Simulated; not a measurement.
# GeNH₂ (doublet): one geometry, many settings

What do other methods and options give for GeNH₂ (doublet) at this geometry, and how long do they take?

Computed with an electronic-structure code, Gaussian basis. Level: the settings change from run to run.

23 further runs of the same task are left out: 6 that didn't finish, 17 set aside as unsound or not needed.

### 1 The geometry

The geometry is a PBE0/def2-TZVP stationary point (not a proven minimum) of the parent state, kept for this charge and spin. No spin-orbit coupling is included. The filled d shell of Ge may be among the frozen orbitals whatever the setting's name suggests; the logs give the count.

4 atoms, charge 0, spin multiplicity 2.

Atoms are counted from 1 here; the program's logs count them from 0.

Bond lengths: Ge1–N2 2.315 Å, N2–H3 1.021 Å, N2–H4 1.021 Å. Angles: Ge1–N2–H3 125.6°, Ge1–N2–H4 125.6°, H3–N2–H4 108.9°.

### 2 NEVPT2(1,3)/cc-pVDZ

in.yaml reads:

```yaml
crystal:
  periodic: [false, false, false]
  atoms:
    - {symbol: Ge, position_ang: [0.000000, 0.000000, 0.431903]}
    - {symbol: N, position_ang: [0.000000, 0.000000, -1.883353]}
    - {symbol: H, position_ang: [0.000000, 0.830871, -2.477269]}
    - {symbol: H, position_ang: [0.000000, -0.830871, -2.477269]}
basis:
  gaussian: {orbitals: cc-pVDZ}
magnetization: {spin_polarized: false, initial_magnetization: 1}
correlation: {method: sc_nevpt2, electrons: valence, active_space: {window: {electrons: 1, orbitals: 3}}}
```

Launch:

```
dft run in.yaml --threads 1 --pin off --events-out ev --progress --plain --max-ram 2393MiB
```

Output:

```text
Functional definition: HF
  name "HF"
  cite "Fock, Z. Phys. 61, 126 (1930) doi:10.1007/BF01340294"
  parent pbe
  exchange = exact_x
  correlation = 0
553 factors; integrals over basis functions are off by at most 1.2e-3 eV
mean field evaluation 1: about -57980.7444 eV, gradient 3.5e1 eV
mean field evaluation 2: about -57980.7450 eV, gradient 3.5e1 eV
mean field evaluation 4: about -57983.9737 eV, gradient 2.7e0 eV
mean field evaluation 8: about -57984.0132 eV, gradient 6.8e-3 eV
mean field evaluation 16: about -57982.3553 eV, gradient 1.3e-2 eV
mean field evaluation 32: about -57983.3815 eV, gradient 2.2e0 eV
mean field evaluation 64: about -57982.3553 eV, gradient 2.9e-6 eV
mean field evaluation 96: about -57983.5936 eV, gradient 2.7e-3 eV
mean field -57984.01316879 eV, -2130.8731809771 hartree, gradient 4.9e-6 eV, S^2 0.750000; 11 other end points of the search recorded, 0 dependent functions left out
reference -57984.01316879 eV, -2130.8731809771 hartree; 21, 20 occupied and 30, 31 virtual orbitals, 553 factors
state -57984.01316879 eV, -2130.8731809771 hartree
state -57984.01316879 eV, -2130.8731809771 hartree; corrected -57991.11427617 eV, -2131.1341418601 hartree
WARN: 2 active orbitals are nearly empty or full. The corrections depend on them more than the energy does, and are more stable in an active space without them
Total energy: -57991.11427617 eV, -2131.1341418601 hartree
```

Run time: 13 s. Hardware: 1 thread of Intel Xeon Platinum 8259CL at 2.50GHz, shared host.

From the report: 1 determinant; active occupations 1.00, 0.00, 0.00. 

### 3 BCCD(T)/cc-pVDZ

Changes to in.yaml since step 2:

```diff
@@ -9,3 +9,5 @@
   gaussian: {orbitals: cc-pVDZ}
-magnetization: {spin_polarized: false, initial_magnetization: 1}
-correlation: {method: sc_nevpt2, electrons: valence, active_space: {window: {electrons: 1, orbitals: 3}}}
+magnetization: {spin_polarized: true, initial_magnetization: 1}
+hamiltonian: {xc: {name: B3LYP}}
+correlation: {method: bccd_t, electrons: outside_noble_gas}
+scf: {lower_state_search: full}
```

Same command.

Output:

```text
Functional definition: B3LYP
  name "B3LYP"
  cite "Stephens, Devlin, Chabalowski & Frisch, J. Phys. Chem. 98, 11623 (1994) doi:10.1021/j100096a001"
  cite "Becke, Phys. Rev. A 38, 3098 (1988) doi:10.1103/PhysRevA.38.3098"
  cite "Lee, Yang & Parr, Phys. Rev. B 37, 785 (1988) doi:10.1103/PhysRevB.37.785"
  cite "Vosko, Wilk & Nusair, Can. J. Phys. 58, 1200 (1980) doi:10.1139/p80-159"
  parameter a0 = 0.2
  parameter ax = 0.72
  parameter ac = 0.81
  exchange = (1 - a0 - ax)*slater_x + ax*b88_x + a0*exact_x
  correlation = (1 - ac)*vwn_rpa_c + ac*lyp_c
553 factors; integrals over basis functions are off by at most 1.2e-3 eV
mean field evaluation 1: about -58030.2492 eV, gradient 4.3e1 eV
mean field evaluation 2: about -58030.3082 eV, gradient 4.3e1 eV
mean field evaluation 4: about -58037.3453 eV, gradient 1.4e1 eV
mean field evaluation 8: about -58039.2533 eV, gradient 5.3e-1 eV
mean field evaluation 16: about -58039.2638 eV, gradient 4.3e-3 eV
mean field evaluation 32: about -58038.8927 eV, gradient 3.0e0 eV
mean field evaluation 64: about -57987.7787 eV, gradient 4.3e1 eV
mean field evaluation 96: about -58033.7690 eV, gradient 2.0e1 eV
mean field evaluation 128: about -58039.2637 eV, gradient 3.9e-2 eV
mean field -58039.26376843 eV, -2132.9036030638 hartree, gradient 1.6e-6 eV, S^2 0.785667; 7 other end points of the search recorded, 0 dependent functions left out
15 core orbitals not correlated: weight in the atoms' cores, before any rotation towards them, 1.000 or more for the frozen orbitals, at most 0.000 for the correlated occupied ones
reference -57983.47305308 eV, -2130.8533320910 hartree; 6, 5 occupied and 30, 31 virtual orbitals, 553 factors
second order -7.35764262 eV of doubles, -0.34934918 eV of singles
cycle   1  -7.12963201 eV  change    5.6e-1 eV  update   1.8e-1
cycle   2  -7.55192676 eV  change   -4.2e-1 eV  update   1.4e-1
cycle   3  -7.67447110 eV  change   -1.2e-1 eV  update   2.6e-2
cycle   4  -7.70505592 eV  change   -3.1e-2 eV  update   1.0e-2
cycle   5  -7.70570789 eV  change   -6.5e-4 eV  update   4.2e-3
cycle   6  -7.70476702 eV  change    9.4e-4 eV  update   3.0e-3
cycle   7  -7.70345725 eV  change    1.3e-3 eV  update   1.8e-3
cycle   8  -7.70308065 eV  change    3.8e-4 eV  update   8.6e-4
cycle   9  -7.70321586 eV  change   -1.4e-4 eV  update   5.3e-4
cycle  10  -7.70295563 eV  change    2.6e-4 eV  update   4.2e-4
cycle  11  -7.70284689 eV  change    1.1e-4 eV  update   3.1e-4
cycle  12  -7.70291569 eV  change   -6.9e-5 eV  update   1.9e-4
cycle  13  -7.70280961 eV  change    1.1e-4 eV  update   9.6e-5
cycle  14  -7.70289299 eV  change   -8.3e-5 eV  update   4.8e-5
cycle  15  -7.70285241 eV  change    4.1e-5 eV  update   2.6e-5
cycle  16  -7.70285719 eV  change   -4.8e-6 eV  update   1.3e-5
perturbative correction -0.37552914 eV, -0.0138004414 hartree
Total energy: -57991.55143941 eV, -2131.1502073130 hartree
```

Wall time 8.5 s (1 thread of Intel Xeon Platinum 8259CL at 2.50GHz, shared host).

From the report: ⟨S²⟩ of the determinant 0.786 (pure doublet: 0.75); correlation -8.0784 eV; largest double amplitude 0.09.

### 4 CCSD on UHF/def2-mTZVP

Changes to in.yaml since step 3:

```diff
@@ -8,6 +8,4 @@
 basis:
-  gaussian: {orbitals: cc-pVDZ}
+  gaussian: {orbitals: def2-mTZVP, fitting: {mean_field: def2-universal-jkfit}}
 magnetization: {spin_polarized: true, initial_magnetization: 1}
-hamiltonian: {xc: {name: B3LYP}}
-correlation: {method: bccd_t, electrons: outside_noble_gas}
-scf: {lower_state_search: full}
+correlation: {method: ccsd, electrons: valence}
```

Same command.

Output:

```text
Functional definition: HF
  name "HF"
  cite "Fock, Z. Phys. 61, 126 (1930) doi:10.1007/BF01340294"
  parent pbe
  exchange = exact_x
  correlation = 0
379 factors; integrals over basis functions are off by at most 4.0e-1 eV
mean field evaluation 1: about -57981.4515 eV, gradient 2.8e1 eV
mean field evaluation 2: about -57982.1070 eV, gradient 2.6e1 eV
mean field evaluation 4: about -57985.3165 eV, gradient 8.1e-1 eV
mean field evaluation 8: about -57985.3318 eV, gradient 3.6e-4 eV
mean field evaluation 16: about -57985.3289 eV, gradient 1.5e-1 eV
mean field evaluation 32: about -57984.6554 eV, gradient 3.0e-4 eV
mean field evaluation 64: about -57978.9504 eV, gradient 2.1e1 eV
mean field evaluation 96: about -57985.1162 eV, gradient 1.3e-1 eV
mean field evaluation 128: about -57982.6061 eV, gradient 1.2e0 eV
mean field evaluation 160: about -57985.3075 eV, gradient 8.1e-1 eV
mean field evaluation 192: about -57984.9250 eV, gradient 8.2e-2 eV
mean field evaluation 224: about -57983.5209 eV, gradient 1.5e-1 eV
mean field evaluation 256: about -57982.9826 eV, gradient 1.0e1 eV
mean field evaluation 288: about -57983.9830 eV, gradient 1.2e0 eV
mean field evaluation 320: about -57982.7844 eV, gradient 3.6e0 eV
mean field evaluation 352: about -57982.6341 eV, gradient 1.4e-3 eV
mean field evaluation 384: about -57978.7384 eV, gradient 1.1e1 eV
mean field evaluation 416: about -57985.3219 eV, gradient 2.2e0 eV
mean field evaluation 448: about -57983.5214 eV, gradient 2.9e-4 eV
mean field evaluation 480: about -57982.6052 eV, gradient 8.3e-1 eV
mean field evaluation 512: about -57983.0493 eV, gradient 5.9e-1 eV
mean field evaluation 544: about -57981.1239 eV, gradient 1.3e1 eV
mean field evaluation 576: about -57981.1647 eV, gradient 1.4e-3 eV
mean field evaluation 608: about -57979.7333 eV, gradient 1.4e-3 eV
mean field evaluation 640: about -57979.6469 eV, gradient 6.0e-3 eV
mean field evaluation 672: about -57979.4659 eV, gradient 6.4e0 eV
mean field evaluation 704: about -57985.0885 eV, gradient 5.9e-1 eV
mean field evaluation 736: about -57982.8367 eV, gradient 6.0e-1 eV
mean field evaluation 768: about -57983.1938 eV, gradient 1.5e-3 eV
mean field evaluation 800: about -57983.9197 eV, gradient 1.5e0 eV
mean field evaluation 832: about -57982.1266 eV, gradient 5.1e-1 eV
mean field evaluation 864: about -57981.9296 eV, gradient 3.1e0 eV
mean field evaluation 896: about -57982.4600 eV, gradient 8.9e-2 eV
mean field evaluation 928: about -57985.3318 eV, gradient 3.0e-2 eV
mean field evaluation 960: about -57980.7913 eV, gradient 1.7e1 eV
mean field evaluation 992: about -57985.4755 eV, gradient 2.3e-3 eV
mean field evaluation 1024: about -57985.1113 eV, gradient 2.2e-1 eV
mean field evaluation 1056: about -57983.5214 eV, gradient 6.7e-4 eV
mean field evaluation 1088: about -57980.0731 eV, gradient 5.6e-2 eV
mean field evaluation 1120: about -57982.8421 eV, gradient 3.0e-1 eV
mean field evaluation 1152: about -57983.0651 eV, gradient 1.1e-2 eV
mean field evaluation 1184: about -57981.7961 eV, gradient 5.7e0 eV
mean field evaluation 1216: about -57985.1024 eV, gradient 2.7e-2 eV
mean field evaluation 1248: about -57984.2222 eV, gradient 1.8e0 eV
mean field evaluation 1280: about -57982.4495 eV, gradient 4.6e0 eV
mean field evaluation 1312: about -57982.0628 eV, gradient 1.1e-3 eV
mean field evaluation 1344: about -57983.0530 eV, gradient 1.2e0 eV
mean field evaluation 1376: about -57979.6469 eV, gradient 1.6e-3 eV
mean field -57985.47552587 eV, -2130.9269216086 hartree, gradient 1.3e-6 eV, S^2 1.600276; 32 other end points of the search recorded, 0 dependent functions left out
determinant -57985.47552587 eV, -2130.9269216086 hartree, with singles and doubles -57995.47244442 eV, -2131.2943015894 hartree
determinant -57985.33183769 eV, -2130.9216411654 hartree, with singles and doubles -57995.58639618 eV, -2131.2984892394 hartree
determinant -57985.29720280 eV, -2130.9203683568 hartree, with singles and doubles -57995.55931240 eV, -2131.2974939289 hartree
determinant -57985.11678150 eV, -2130.9137379962 hartree, with singles and doubles -57995.36993290 eV, -2131.2905343604 hartree
determinant -57985.10237451 eV, -2130.9132085491 hartree, with singles and doubles -57995.46180735 eV, -2131.2939106844 hartree
determinant -57984.92556958 eV, -2130.9067110880 hartree, with singles and doubles -57995.04539501 eV, -2131.2786078130 hartree
determinant -57984.65539951 eV, -2130.8967825210 hartree, with singles and doubles -57993.76862166 eV, -2131.2316872577 hartree
determinant -57983.52135928 eV, -2130.8551073110 hartree, with singles and doubles -57993.04493900 eV, -2131.2050924105 hartree
determinant -57983.27382656 eV, -2130.8460106516 hartree, with singles and doubles -57992.92686954 eV, -2131.2007534380 hartree
determinant -57983.19379798 eV, -2130.8430696556 hartree, with singles and doubles -57993.49276778 eV, -2131.2215498147 hartree
determinant -57983.07201159 eV, -2130.8385940883 hartree, with singles and doubles -57992.81561682 eV, -2131.1966649760 hartree
determinant -57983.06509900 eV, -2130.8383400550 hartree, with singles and doubles -57992.32266886 eV, -2131.1785494726 hartree
determinant -57982.99179524 eV, -2130.8356461917 hartree, with singles and doubles -57993.17494510 eV, -2131.2098700466 hartree
determinant -57982.84561670 eV, -2130.8302742292 hartree, with singles and doubles -57992.13581144 eV, -2131.1716825889 hartree
determinant -57982.63409817 eV, -2130.8225010669 hartree, with singles and doubles -57991.97426097 eV, -2131.1657457185 hartree
determinant -57982.53474563 eV, -2130.8188499281 hartree, with singles and doubles -57991.85865304 eV, -2131.1614972058 hartree
determinant -57982.45975489 eV, -2130.8160940696 hartree, with singles and doubles -57992.96008083 eV, -2131.2019739303 hartree
determinant -57982.39363875 eV, -2130.8136643461 hartree, with singles and doubles -57991.72809905 eV, -2131.1566994349 hartree
determinant -57982.18115527 eV, -2130.8058557223 hartree, with singles and doubles -57991.64342843 eV, -2131.1535878470 hartree
determinant -57982.13645290 eV, -2130.8042129405 hartree, with singles and doubles -57991.62494335 eV, -2131.1529085329 hartree
determinant -57982.06279024 eV, -2130.8015058877 hartree, with singles and doubles -57992.24078021 eV, -2131.1755401203 hartree
determinant -57985.47552587 eV, -2130.9269216086 hartree, with singles and doubles -57995.53532249 eV, -2131.2966123158 hartree
determinant -57985.33183769 eV, -2130.9216411654 hartree, with singles and doubles -57995.58900106 eV, -2131.2985849669 hartree
determinant -57985.29720280 eV, -2130.9203683568 hartree, with singles and doubles -57995.57617020 eV, -2131.2981134414 hartree
determinant -57985.11678150 eV, -2130.9137379962 hartree, with singles and doubles -57995.49377522 eV, -2131.2950854817 hartree
determinant -57985.10237451 eV, -2130.9132085491 hartree, with singles and doubles -57995.52316949 eV, -2131.2961657014 hartree
determinant -57984.92556958 eV, -2130.9067110880 hartree, with singles and doubles -57995.04607375 eV, -2131.2786327561 hartree
mean field evaluation 1408: about -57985.3318 eV, gradient 1.6e-6 eV
10 core orbitals not correlated: weight in the atoms' cores, before any rotation towards them, 1.000 or more for the frozen orbitals, at most 0.000 for the correlated occupied ones
reference -57985.33183769 eV, -2130.9216411654 hartree; 11, 10 occupied and 40, 41 virtual orbitals, 379 factors
second order -9.87904073 eV of doubles, -0.00000000 eV of singles
cycle   1  -10.25716007 eV  change    3.3e-6 eV  update   1.2e-6
WARN: the results are in doubt because among natural orbitals full CI differs from the method by -0.116 eV
Total energy: -57995.58899776 eV, -2131.2985848456 hartree
In doubt: among natural orbitals full CI differs from the method by -0.116 eV
```

It took 77 s on 1 thread of Intel Xeon Platinum 8259CL at 2.50GHz, shared host.

From the report: ⟨S²⟩ of the determinant 0.771 (pure doublet: 0.75); correlation -10.2572 eV; T1 0.031; largest double amplitude 0.07. The program marks this result as in doubt; its last lines say why.

(Continued in part 2 of 2.)
